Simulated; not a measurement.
# NbAs: element swaps in one structure, part 2 of 2

What happens to the structure of NbAs under Nb → Ta? Each swap replaces an element on all its sites; cell and atoms are relaxed again.

DFT r2SCAN, scalar-relativistic, plane waves, PAW.

## Step 5: Relaxing cell and atoms (TaAs)

Contents of input.yaml:

```yaml
crystal:
  lattice:
    - [-1.7195116022, 1.7195116022, 5.8719824866]
    - [1.7195116022, -1.7195116022, 5.8719824866]
    - [1.7195116022, 1.7195116022, -5.8719824866]
  atoms:
    - { symbol: Ta, position: [0.7493687584, 0.7493687584, 0.0] }
    - { symbol: Ta, position: [0.4993687584, -0.0006312416, 0.5] }
    - { symbol: As, position: [0.1666312416, 0.1666312416, 0.0] }
    - { symbol: As, position: [0.9166312416, 0.4166312416, 0.5] }
basis:
  ecutwfc: 500
kpoints:
  mp_grid: { grid: [18, 18, 18] }
hamiltonian:
  xc: r2scan
scf:
  occupations: { method: gaussian, width: 0.1 }
output:
  forces: true
  stress: true
  eigenvalues: true
relax:
  adjacent_minimum: "off"
  f_tol: 0.01
  max_steps: 60
  cell: { stress_tol: 0.1 }
```

The run is started by

```
dft run input.yaml --threads 1 --pin off --max-ram 2560MiB --backend cpu --events-out ev --progress --plain --runs-dir out
```

The program printed:

```text
Warning: RAYON_NUM_THREADS=1 ignored (pool sized by the plan → 1); use --threads N
basis.fft_grid_basis auto: the FFT boxes are laid along the combinations [[1, 0, 1], [0, 1, 1], [0, 0, 1]] of the cell's own vectors, 3.439, 3.439 and 6.356 Å long. The dense box has 27×27×48 points. Along the cell's own vectors, as sized, it would have 48×48×48, 3.16 times as many. Of the 8 symmetry operations that the crystal satisfies within crystal.symmetry.tolerance (time reversal apart; of a slab, those that keep its plane) the dense box along the cell's own vectors carries 8, and the one as laid loses 7 of those. basis.fft_grid_basis: typed keeps the cell's own vectors: state it where this run's energies or levels are differenced outside the engine with another run's, or held beside a run that keeps those vectors.
Engine: dft, x86_64-unknown-linux-gnu
Pseudopotentials: kind: paw
Pseudopotential: Ta, paw, valence charge 13, recommended cutoff 500 eV (meta_gga), Ta.paw
Pseudopotential: As, paw, valence charge 15, recommended cutoff 500 eV (meta_gga), As.paw
Functional definition: r2SCAN
  parameter k0 = 0.174
  parameter k1 = 0.065
  parameter a1 = 4.9479
  exchange = r2scan_x(k0 = k0, k1 = k1, a1 = a1)
  correlation = r2scan_c
Crystal: 4 atoms, lattice volume = 69.447 Å³
Basis set: ecut = 500 eV, 1753 PW (Γ), FFT grids on a1+a3, a2+a3, a3, exchange–correlation on 108×108×192 points (64 copies of the dense FFT grid, shifted against one another)
Bands: 34, of which v1, the nominal top of the filled ones, is band 28 counted from 1 (27 counted from 0)
Symmetry: 8 space group operations
Space group: I41md (ITA 109), of the structure as read, at distance tolerance 4.1e-5 Å
k-points: 480 of 5832 (time reversal used)
Non-local potential: Ta, projectors of the file, l = 0: 3, l = 1: 2, l = 2: 2, l = 3: 1
Non-local potential: As, projectors of the file, l = 0: 2, l = 1: 2, l = 2: 3, l = 3: 1
PAW form: soft (Blöchl's): semilocal exchange-correlation on the pseudo side does not see the compensation charge
PAW frozen core: Ta, regenerated for the run's functional (the file was generated under x = pbe(κ = 0.804, μ = 0.2195149727645171), c = pbe(β = 0.06672455060314922))
PAW frozen core: As, regenerated for the run's functional (the file was generated under x = pbe(κ = 0.804, μ = 0.2195149727645171), c = pbe(β = 0.06672455060314922))
PAW one-centre angular grid: Ta, 590 points (default); XC on 160 Gauss nodes
PAW one-centre angular grid: As, 590 points (default); XC on 160 Gauss nodes
Initial density: superposition of atomic densities (neutral atoms: chi_scale 0, normalization atom), corrected by the library's trained network
Initial wavefunctions: pseudopotential atomic-orbital guess
Functional: x = r2scan, c = r2scan; τ floored in thin density (d = 2e-4 eV/Å³)
SCF iter   1: F=—  HF=-29620.245897 eV  |F-HF|=—  |Δ(HF+E_count)|=         —  Δρ=8.97e-3  dr2=5.95e-2  dr2_τ=3.52e-2  ethr=1.77e-3  ⟨swp⟩=5.9  Hψ=65079  notcnv=0
preconditioner: auto → Kerker (q_TF=auto, 2.632 Å⁻¹)  [metal: Δε(μ)=0.032 eV  Ē_g=8.007 eV  σ=0.100 eV  W_gap=0.18  n_scr=24 (ndim 8)  ℏωp=19.9 eV  f_vac=0.000  D(μ)=0.30/eV (n_scr^D=0)]
SCF iter   2: F=—  HF=-29620.338728 eV  |F-HF|=—  |Δ(HF+E_count)|=   9.28e-2  Δρ=5.84e-3  dr2=2.11e-2  dr2_τ=1.21e-3  ethr=1.06e-4  ⟨swp⟩=2.0  Hψ=34836  notcnv=0  defer=684
SCF iter   3: F=—  HF=-29620.343153 eV  |F-HF|=—  |Δ(HF+E_count)|=   4.42e-3  Δρ=2.35e-3  dr2=3.40e-3  dr2_τ=1.63e-4  ethr=3.76e-5  ⟨swp⟩=2.0  Hψ=19422  notcnv=0  defer=684
SCF iter   4: F=—  HF=-29620.344040 eV  |F-HF|=—  |Δ(HF+E_count)|=   8.87e-4  Δρ=5.15e-4  dr2=1.92e-4  dr2_τ=1.32e-5  ethr=6.06e-6  ⟨swp⟩=2.9  Hψ=27904  notcnv=0  defer=684
SCF iter   5: F=—  HF=-29620.344096 eV  |F-HF|=—  |Δ(HF+E_count)|=   5.63e-5  Δρ=1.63e-4  dr2=2.14e-5  dr2_τ=9.69e-7  ethr=3.43e-7  ⟨swp⟩=2.0  Hψ=20496  notcnv=0  defer=684
SCF iter   6: F=—  HF=-29620.344109 eV  |F-HF|=—  |Δ(HF+E_count)|=   1.30e-5  Δρ=4.28e-5  dr2=1.53e-6  dr2_τ=2.71e-8  ethr=3.81e-8  ⟨swp⟩=2.0  Hψ=20509  notcnv=0  defer=684
SCF iter   7: F=-29620.344110 eV  HF=-29620.344110 eV  |F-HF|=4.05e-8  |Δ(HF+E_count)|=   8.64e-7  Δρ=1.12e-5  dr2=9.09e-8  dr2_τ=3.36e-9  ethr=1.79e-10  ⟨swp⟩=8.2  Hψ=81485  notcnv=0
SCF 1 converged in 7 iterations: F = -29620.344110 eV  dr2 = 9.09e-8
relax step   1: F+E_penalty+E_count = -29620.34410998 eV  Δ(F+E_penalty+E_count) = +0.000e0 eV  max|allowed force component| = 1.848e-3 eV/Å  Δτ_max = 0.0000 Å  P = -0.128 GPa  Ω = 69.447 Å³  (7 SCF iters, dr2 threshold 1.00e-7 eV, accepted)
Crystal: 4 atoms, lattice volume = 69.261 Å³
Basis set: ecut = 500 eV, 1745 PW (Γ), FFT grids on a1+a3, a2+a3, a3, exchange–correlation on 108×108×192 points (64 copies of the dense FFT grid, shifted against one another)
Initial density: handed on by an earlier stage of this run
Initial wavefunctions: those handed on with the density
iter 1 solved again at ethr=1.19e-6 eV; its pass at ethr=3.10e-3 eV (dr2=6.67e-4 eV) is discarded
SCF iter   1: F=—  HF=-29620.341792 eV  |F-HF|=—  |Δ(HF+E_count)|=         —  Δρ=9.52e-4  dr2=8.38e-4  dr2_τ=2.96e-3  ethr=1.19e-6  ⟨swp⟩=2.9  Hψ=78978  notcnv=0
preconditioner: auto → Kerker (q_TF=auto, 2.633 Å⁻¹)  [metal: Δε(μ)=0.008 eV  Ē_g=7.952 eV  σ=0.100 eV  W_gap=0.05  n_scr=24 (ndim 8)  ℏωp=20.0 eV  f_vac=0.000  D(μ)=0.31/eV (n_scr^D=0)]
SCF iter   2: F=—  HF=-29620.343831 eV  |F-HF|=—  |Δ(HF+E_count)|=   2.04e-3  Δρ=5.11e-4  dr2=2.34e-4  dr2_τ=7.63e-6  ethr=1.19e-6  ⟨swp⟩=2.0  Hψ=23972  notcnv=0
SCF iter   3: F=—  HF=-29620.343802 eV  |F-HF|=—  |Δ(HF+E_count)|=   2.96e-5  Δρ=1.68e-4  dr2=3.14e-5  dr2_τ=1.94e-6  ethr=4.19e-7  ⟨swp⟩=2.0  Hψ=20221  notcnv=0
SCF iter   4: F=—  HF=-29620.343798 eV  |F-HF|=—  |Δ(HF+E_count)|=   3.44e-6  Δρ=5.45e-5  dr2=2.04e-6  dr2_τ=5.20e-8  ethr=5.61e-8  ⟨swp⟩=3.0  Hψ=28937  notcnv=0
SCF iter   5: F=—  HF=-29620.343798 eV  |F-HF|=—  |Δ(HF+E_count)|=   3.82e-8  Δρ=2.76e-5  dr2=5.28e-7  dr2_τ=1.91e-8  ethr=7.14e-10  ⟨swp⟩=6.0  Hψ=70078  notcnv=0
```

It took 5.8 min on 1 thread of AMD EPYC 7R43 (Zen 3), shared host.

Time ran out before the run ended; nothing from it is used below.

## Step 6: Side by side

Lengths are those of the vectors of the cell that was run:

```
   swap  formula  volume (Å³/atom)  a (Å)  b (Å)  c (Å)  gap (eV)   space group  ΔH_f (eV/atom)
   none     NbAs             17.59  6.372  6.372  6.372     metal  I4_1md (109)          -0.791
Nb → Ta     TaAs             17.36  6.356  6.356  6.356     metal  I4_1md (109)          -0.631
```

Lengths are those of the computed cell. ΔH_f is taken against the elements in their standard states, computed with the same functional; temperature and zero-point motion are left out.

## Step 7: Results

What follows sums up all 2 parts.

| quantity | value |
| --- | --- |
| Nb → Ta (TaAs) | 17.36 Å³/atom, gap none (metal), ΔH_f -0.63 eV/atom |

What this shows: Nb → Ta changes the volume per atom by -1.3 %. Both are metals at this level. NbAs has the lowest formation energy in this structure (-0.79 eV/atom). A negative value alone does not show stability: other structures and competing compounds were not computed. The runs treat Ta without spin-orbit coupling.
